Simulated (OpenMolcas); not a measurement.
# Os⁵⁺ among point charges: CASSCF and CASPT2 levels and susceptibility

How does a field of 5 point charges split the states of Os⁵⁺, and what χT follows?

Method: state-averaged CASSCF and CASPT2, spin-orbit coupling by RASSI with atomic mean-field integrals. Code: OpenMolcas 26.06.

### 1 Starting point

- Species: Os⁵⁺ (osmium, Z = 76, 71 electrons)
- Basis: ANO-RCC-VDZP [7s6p4d2f1g], 68 functions
- Scalar Hamiltonian: DKH2, point nucleus
- Inactive shells: 1s 2s 2p 3s 3p 3d 4s 4p 4d 4f 5s 5p
- Active space: 3 electrons in 5 orbitals (5d)
- Some configurations of this space: 5d3
- Orbitals: optimised for each spin and parity, averaged over all roots

Outer shells as boxes (Hund's rule):

5d3
```
5d [↑ ][↑ ][↑ ][  ][  ]
```

The ion sits among 5 point charges of -1.5 e arranged as a trigonal bipyramid (D3h), 2.02 Å from the ion, with the axial distance 2.343 Å.

Each step is its own input file, run in one work folder so that later steps find the files of earlier ones. Labels, J, g values, rates, χT and fits are worked out afterwards by a script from the matrices that RASSI stores.

### 2 One- and two-electron integrals

File a.inp:

```
&GATEWAY
Coord
1

Os 0.0 0.0 0.0
Basis=ANO-RCC-VDZP
Group=NoSym
NoMove
AngMom=0.0 0.0 0.0
AMFI
XField
5 Angstrom 0
2.020000 0.000000 0.000000 -1.500000
-1.010000 1.749371 0.000000 -1.500000
-1.010000 -1.749371 0.000000 -1.500000
0.000000 0.000000 2.343200 -1.500000
0.000000 0.000000 -2.343200 -1.500000
&SEWARD
```

Run with:

```
> OMP_NUM_THREADS=1 MOLCAS_MEM=1689 MOLCAS_PROJECT=a pymolcas a.inp > a.log
```

Output:

```text
Basis set label: OS.ANO-RCC...7S6P4D2F1G.

      Electronic valence basis set:
      ------------------
      Associated Effective Charge  76.000000 au
      Associated Actual Charge     76.000000 au
      Nuclear Model: Point charge

      Shell  nPrim  nBasis  Cartesian Spherical Contaminant
         s      24       7        X
         p      21       6        X
         d      15       4                 X
         f      11       2                 X
         g       4       1                 X
                  Relativistic Douglas-Kroll-Hess integrals:
                    - DKH order of Hamiltonian: 2
                    - DKH order of Properties : 0
                  Atomic mean-field integrals
```

### 3 CASSCF: quartets, 10 roots

File a.inp:

```
&RASSCF
FileOrb=start.orb
Symmetry=1
Spin=4
nActEl=3 0 0
Inactive=34
Ras2=5
CIRoot=10 10 1
SDav=10
CIMx=300
Iter=120 100
PrWF=0.3
OrbListing=Nothing
MaxOrb=0
>>> COPY $Project.JobIph JOB001
```

start.orb holds the contracted functions of the basis, ordered by shell, or the orbitals of the step before.

Output (excerpt; [...] marks lines left out):

```text
[...]
      Number of active orbitals                  5
[...]
      Spin quantum number                      1.5
[...]
      Active orbitals                            5
[...]
      Number of CSFs                            10
      Number of root(s) required                10
[...]
      Convergence after  8 iterations
[...]
      Natural orbitals and occupation numbers for root  1
      sym 1:   0.000000   1.000000   0.000000   1.000000   1.000000
      Natural orbitals and occupation numbers for root  2
      sym 1:   1.000000   1.000000   0.000000   1.000000   0.000000
      Natural orbitals and occupation numbers for root  3
      sym 1:   1.000000   0.709488   0.709488   0.290512   0.290512
::    RASSCF root number  1 Total energy: -17241.55195402
::    RASSCF root number  2 Total energy: -17241.55195401
::    RASSCF root number  3 Total energy: -17241.53635681
[...]
::    RASSCF root number  7 Total energy: -17241.52951495
::    RASSCF root number  8 Total energy: -17241.47963040
::    RASSCF root number  9 Total energy: -17241.47520835
::    RASSCF root number 10 Total energy: -17241.47520835
```

### 4 CASSCF: doublets, 40 roots

File a.inp:

```
&RASSCF
FileOrb=start.orb
Symmetry=1
Spin=2
nActEl=3 0 0
Inactive=34
Ras2=5
CIRoot=40 40 1
SDav=40
CIMx=300
Iter=120 100
PrWF=0.3
OrbListing=Nothing
MaxOrb=0
>>> COPY $Project.JobIph JOB002
```

Output (excerpt; [...] marks lines left out):

```text
[...]
      Number of active orbitals                  5
[...]
      Spin quantum number                      0.5
[...]
      Active orbitals                            5
[...]
      Number of CSFs                            40
      Number of root(s) required                40
[...]
      Convergence after  7 iterations
[...]
      Natural orbitals and occupation numbers for root  1
      sym 1:   0.862744   0.312942   0.092549   1.398929   0.332835
      Natural orbitals and occupation numbers for root  2
      sym 1:   0.092417   1.398929   0.314683   0.862744   0.331227
      Natural orbitals and occupation numbers for root  3
      sym 1:   0.930943   0.533796   0.067416   0.934221   0.533624
::    RASSCF root number  1 Total energy: -17241.48104049
::    RASSCF root number  2 Total energy: -17241.48104049
::    RASSCF root number  3 Total energy: -17241.47967456
[...]
::    RASSCF root number 27 Total energy: -17241.43323283
::    RASSCF root number 28 Total energy: -17241.43323283
::    RASSCF root number 29 Total energy: -17241.39323755
::    RASSCF root number 30 Total energy: -17241.39323755
```

### 5 State interaction with spin-orbit coupling

File a.inp:

```
&RASSI
NrOfJobIphs=2 10 40
1 2 3 4 5 6 7 8 9 10
1 2 3 4 5 6 7 8 9 10 11 12 13 14 15 16 17 18 19 20 21 22 23 24 25 26 27
28 29 30 31 32 33 34 35 36 37 38 39 40
IphNames
JOB001
JOB002
EJob
SpinOrbit
DIPRint=1.0
SOCoupling=1000.0
Subsets=2
Property=9
'ANGMOM' 1 'ANGMOM' 2 'ANGMOM' 3 'MLTPL  1' 1 'MLTPL  1' 2 'MLTPL  1' 3
'AMFI' 1 'AMFI' 2 'AMFI' 3
SOProperty=3
'ANGMOM' 1 'ANGMOM' 2 'ANGMOM' 3
```

Output:

```text
SPIN-FREE ENERGIES:
  (Shifted by EMIN (a.u.) =     -17241.5519540163)

 SF State       Relative EMIN(au)   Rel lowest level(eV)    D:o, cm**(-1)      L_eff

     1             0.0000000000        0.0000000000              0.0000         3.0
     2             0.0000000069        0.0000001880              0.0015         3.0
     3             0.0155972032        0.4244215201           3423.1904         3.0
     4             0.0155972053        0.4244215769           3423.1909         3.0
     5             0.0166386664        0.4527611768           3651.7652         3.0
     6             0.0166751233        0.4537532207           3659.7665         3.0
     7             0.0224390659        0.6105980894           4924.8057         2.9
    11             0.0709135215        1.9296552227          15563.7190         4.0
    12             0.0709135215        1.9296552227          15563.7190         4.0
    13             0.0722794538        1.9668241359          15863.5065         4.2
    14             0.0722794538        1.9668241359          15863.5065         4.2
     8             0.0723236117        1.9680257328          15873.1980         1.2
    15             0.0727979298        1.9809325866          15977.2988         3.9
    16             0.0743943143        2.0243724216          16327.6647         3.9
    17             0.0743943198        2.0243725699          16327.6659         3.9
     9             0.0767456652        2.0883559377          16843.7266         1.0
    10             0.0767456689        2.0883560381          16843.7274         1.0
    18             0.0832244360        2.2646522740          18265.6524         4.0
    19             0.0833773316        2.2688127743          18299.2091         4.0
    20             0.0879123827        2.3922178019          19294.5378         4.1
    21             0.0938374518        2.5534471451          20594.9401         3.9
    22             0.0938374518        2.5534471451          20594.9401         3.9
    23             0.0939134908        2.5555162715          20611.6288         4.3
    24             0.0939134941        2.5555163624          20611.6295         4.3
    25             0.1018705729        2.7720395059          22358.0064         5.0
    26             0.1018705729        2.7720395059          22358.0064         5.0
    27             0.1035052817        2.8165221980          22716.7835         2.9
    28             0.1036558588        2.8206196093          22749.8314         5.0
    29             0.1037521072        2.8232386622          22770.9555         5.0
    30             0.1044781305        2.8429947621          22930.2992         2.7
    31             0.1044781305        2.8429947621          22930.2992         2.7
    32             0.1107996411        3.0150118303          24317.7104         2.5
    33             0.1107996431        3.0150118836          24317.7108         2.5
    34             0.1128655220        3.0712273140          24771.1188         4.8
    35             0.1128655220        3.0712273140          24771.1188         4.8
    36             0.1152204781        3.1353089330          25287.9720         2.2
    37             0.1187211854        3.2305680321          26056.2884         3.2
    38             0.1187211898        3.2305681509          26056.2894         3.2
    39             0.1587164623        4.3188949605          34834.2371         3.0
    40             0.1587164623        4.3188949605          34834.2371         3.0
Eigenvalues of complex Hamiltonian:
   -----------------------------------
  (Shifted by EMIN (a.u.) =     -17241.5519540163)

 SO State       Relative EMIN(au)   Rel lowest level(eV)    D:o, cm**(-1)     J-value

     1            -0.0560811883        0.0000000000              0.0000         0.9
     2            -0.0560811883        0.0000000000              0.0000         0.9
     3            -0.0549089688        0.0318977193            257.2725         1.5
     4            -0.0549089688        0.0318977193            257.2725         1.5
     5            -0.0256646019        0.8276774801           6675.6691         1.3
     6            -0.0256646019        0.8276774801           6675.6691         1.3
     7            -0.0232035423        0.8946463239           7215.8092         2.4
     8            -0.0232035423        0.8946463239           7215.8092         2.4
     9            -0.0189789531        1.0096032537           8142.9994         2.1
    10            -0.0189789531        1.0096032537           8142.9994         2.1
    11             0.0004331941        1.5378346891          12403.4733         1.6
    12             0.0004331941        1.5378346891          12403.4733         1.6
    13             0.0030472145        1.6089658084          12977.1844         3.1
    14             0.0030472145        1.6089658084          12977.1844         3.1
    15             0.0038572306        1.6310074687          13154.9624         3.4
    16             0.0038572306        1.6310074687          13154.9624         3.4
    17             0.0054001285        1.6729918585          13493.5893         2.6
    18             0.0054001285        1.6729918585          13493.5893         2.6
    19             0.0161157871        1.9645797831          15845.4046         3.3
    20             0.0161157871        1.9645797831          15845.4046         3.3
    21             0.0169869269        1.9882847042          16036.5976         3.0
    22             0.0169869269        1.9882847042          16036.5976         3.0
    23             0.0186832956        2.0344452484          16408.9075         3.8
    24             0.0186832956        2.0344452484          16408.9075         3.8
    25             0.0218227518        2.1198742038          17097.9385         3.6
    26             0.0218227518        2.1198742038          17097.9385         3.6
    27             0.0243606425        2.1889337291          17654.9412         1.7
    28             0.0243606425        2.1889337291          17654.9412         1.7
    29             0.0289214120        2.3130385884          18655.9144         2.7
    30             0.0289214120        2.3130385884          18655.9144         2.7
    31             0.0305889735        2.3584152493          19021.9018         2.7
    32             0.0305889735        2.3584152493          19021.9018         2.7
    33             0.0367246701        2.5253760595          20368.5316         1.3
    34             0.0367246701        2.5253760595          20368.5316         1.3
    35             0.0593979455        3.1423473133          25344.7403         2.2
    36             0.0593979455        3.1423473133          25344.7403         2.2
    37             0.0608957279        3.1831040492          25673.4656         3.4
    38             0.0608957279        3.1831040492          25673.4656         3.4
    39             0.0620792346        3.2153089081          25933.2153         3.7
    40             0.0620792346        3.2153089081          25933.2153         3.7
    41             0.0661076617        3.3249279917          26817.3528         3.5
Weights of the five most important spin-orbit-free states for each spin-orbit state.

 SO State  Total energy (au)           Spin-free states, spin, and weights
 -------------------------------------------------------------------------------------------------------
    1        -0.056081       5 1.5  0.1818    6 1.5  0.1816    1 1.5  0.1759    2 1.5  0.1759    3 1.5  0.0461
    2        -0.056081       5 1.5  0.1818    6 1.5  0.1816    1 1.5  0.1759    2 1.5  0.1759    3 1.5  0.0461
    3        -0.054909       1 1.5  0.2248    2 1.5  0.2248    4 1.5  0.1482    3 1.5  0.1482    7 1.5  0.1042
    4        -0.054909       1 1.5  0.2248    2 1.5  0.2248    4 1.5  0.1482    3 1.5  0.1482    7 1.5  0.1042
    5        -0.025665       1 1.5  0.2553    2 1.5  0.2553    5 1.5  0.1720    6 1.5  0.1716    3 1.5  0.0466
    6        -0.025665       1 1.5  0.2553    2 1.5  0.2553    5 1.5  0.1720    6 1.5  0.1716    3 1.5  0.0466
    7        -0.023204       4 1.5  0.2063    3 1.5  0.2063    7 1.5  0.1991    1 1.5  0.1597    2 1.5  0.1597
    8        -0.023204       4 1.5  0.2063    3 1.5  0.2063    7 1.5  0.1991    1 1.5  0.1597    2 1.5  0.1597
    9        -0.018979       5 1.5  0.2157    6 1.5  0.2154    7 1.5  0.1386    4 1.5  0.1376    3 1.5  0.1376
   10        -0.018979       5 1.5  0.2157    6 1.5  0.2154    7 1.5  0.1386    4 1.5  0.1376    3 1.5  0.1376
   11         0.000433       2 1.5  0.2713    1 1.5  0.2713    6 1.5  0.1683    5 1.5  0.1682   14 0.5  0.0283
   12         0.000433       2 1.5  0.2713    1 1.5  0.2713    6 1.5  0.1683    5 1.5  0.1682   14 0.5  0.0283
```

Time for these steps: 27 s (1 thread, shared host).

States without spin-orbit coupling:

| state | degeneracy | E (cm-1) | free-ion L (%) |
| --- | --- | --- | --- |
| 4E | 2 | 0 | F (100) |
| 4E | 2 | 3423 | F (100) |
| 4A1 | 1 | 3652 | F (100) |
| 4A2 | 1 | 3660 | F (100) |
| 4A2 | 1 | 4925 | F (95) |
| 2E | 2 | 15564 | G (70) |
| 2E | 2 | 15864 | G (83) |
| 4A2 | 1 | 15873 | P (95) |
| 2A1 | 1 | 15977 | G (91) |
| 2E | 2 | 16328 | G (85) |
| 4E | 2 | 16844 | P (100) |
| 2A2 | 1 | 18266 | G (100) |
| 2A1 | 1 | 18299 | G (100) |
| 2A2 | 1 | 19295 | H (68) |
| 2E | 2 | 20595 | H (42) |
| 2E | 2 | 20612 | H (69) |
| 2E | 2 | 22358 | H (100) |
| 2A2 | 1 | 22717 | P (64) |
| 2A1 | 1 | 22750 | H (100) |
| 2A2 | 1 | 22771 | H (100) |
| 2E | 2 | 22930 | P (70) |
| 2E | 2 | 24318 | D (89) |
| 2E | 2 | 24771 | H (83) |
| 2A1 | 1 | 25288 | D (91) |

With spin-orbit coupling:

| E (cm-1) | Degeneracy | Label | 2S+1 | g |
| --- | --- | --- | --- | --- |
| 0.0 | 2 | E3/2 | 4 | 0.00 0.00 1.66 |
| 257.3 | 2 | E1/2 | 4 | 0.39 1.13 1.13 |
| 6676 | 2 | E1/2 | 4 | 0.00 0.00 5.49 |
| 7216 | 2 | E1/2 | 4 | 1.50 3.39 3.39 |
| 8143 | 2 | E3/2 | 4 | 0.00 0.00 2.30 |
| 12403 | 2 | E1/2 | 4 | 0.00 0.00 8.94 |
| 12977 | 2 | E3/2 | 4 | 0.00 0.00 3.75 |
| 13155 | 2 | E1/2 | 4 | 1.28 4.85 4.85 |
| 13494 | 2 | E1/2 | 4 | 0.01 0.01 5.34 |
| 15845 | 2 | E3/2 | 4 | 0.00 0.00 3.73 |
| 16037 | 2 | E1/2 | 4 | 0.07 0.07 8.01 |
| 16409 | 2 | E1/2 | 4 | 0.07 0.07 6.46 |
| 17098 | 2 | E1/2 | 4 | 1.36 3.05 3.05 |
| 17655 | 2 | E3/2 | 4 | 0.00 0.00 10.98 |
| 18656 | 2 | E1/2 | 4 | 0.04 0.04 1.64 |
| 19022 | 2 | E3/2 | 4 | 0.00 0.00 4.32 |
| 20369 | 2 | E1/2 | 4 | 1.83 2.27 2.27 |
| 25345 | 2 | E1/2 | 2 | 0.01 0.01 6.67 |
| 25673 | 2 | E1/2 | 2 | 1.30 2.82 2.82 |
| 25933 | 2 | E3/2 | 2 | 0.00 0.00 3.72 |
| 26817 | 2 | E1/2 | 2 | 0.03 0.03 5.84 |
| 27237 | 2 | E3/2 | 2 | 0.00 0.00 2.82 |
| 27603 | 2 | E1/2 | 2 | 1.08 4.10 4.10 |
| 27616 | 2 | E1/2 | 2 | 0.02 0.02 4.37 |

The table of states holds 24 of 33 computed; the rest, higher up, is left out. Labels of spin-orbit levels are those of the rotation subgroup (D3 for D3h). Principal g values are given for doublets only; a zero marks a field direction without first-order Zeeman splitting.

Powder χT (cm³ K/mol): 0.09 at 2 K, 0.09 at 5 K, 0.09 at 10 K, 0.09 at 20 K, 0.09 at 50 K, 0.10 at 100 K, 0.10 at 150 K, 0.11 at 200 K, 0.11 at 250 K, 0.12 at 300 K.

Orbitals of the lowest block (energies include the constant potential of the surroundings):

| shell | space | energy (hartree) | mean occupation | ⟨r²⟩ (bohr²) |
| --- | --- | --- | --- | --- |
| 1s | inactive | -2724.2021 | 2.000 | 0.000402 |
| 2s | inactive | -480.4871 | 2.000 | 0.00656 |
| 2p | inactive | -420.3133 | 6.000 | 0.00546 |
| 3s | inactive | -114.5320 | 2.000 | 0.0428 |
| 3p | inactive | -96.4339 | 6.000 | 0.0435 |
| 3d | inactive | -75.2806 | 10.000 | 0.0364 |
| 4s | inactive | -25.7716 | 2.000 | 0.211 |
| 4p | inactive | -19.6964 | 6.000 | 0.239 |
| 4d | inactive | -11.8199 | 10.000 | 0.277 |
| 4f | inactive | -3.0551 | 14.000 | 0.368 |
| 5s | inactive | -4.3577 | 2.000 | 1.15 |
| 5p | inactive | -2.6368 | 6.000 | 1.47 |
| 5d | RAS2 |  | 3.000 | 2.52 |

(Continued in part 2 of 2.)

Cost: of two timed runs behind this, the shorter took 27 s of wall time and the longer 30 s, on one thread (processor not recorded).
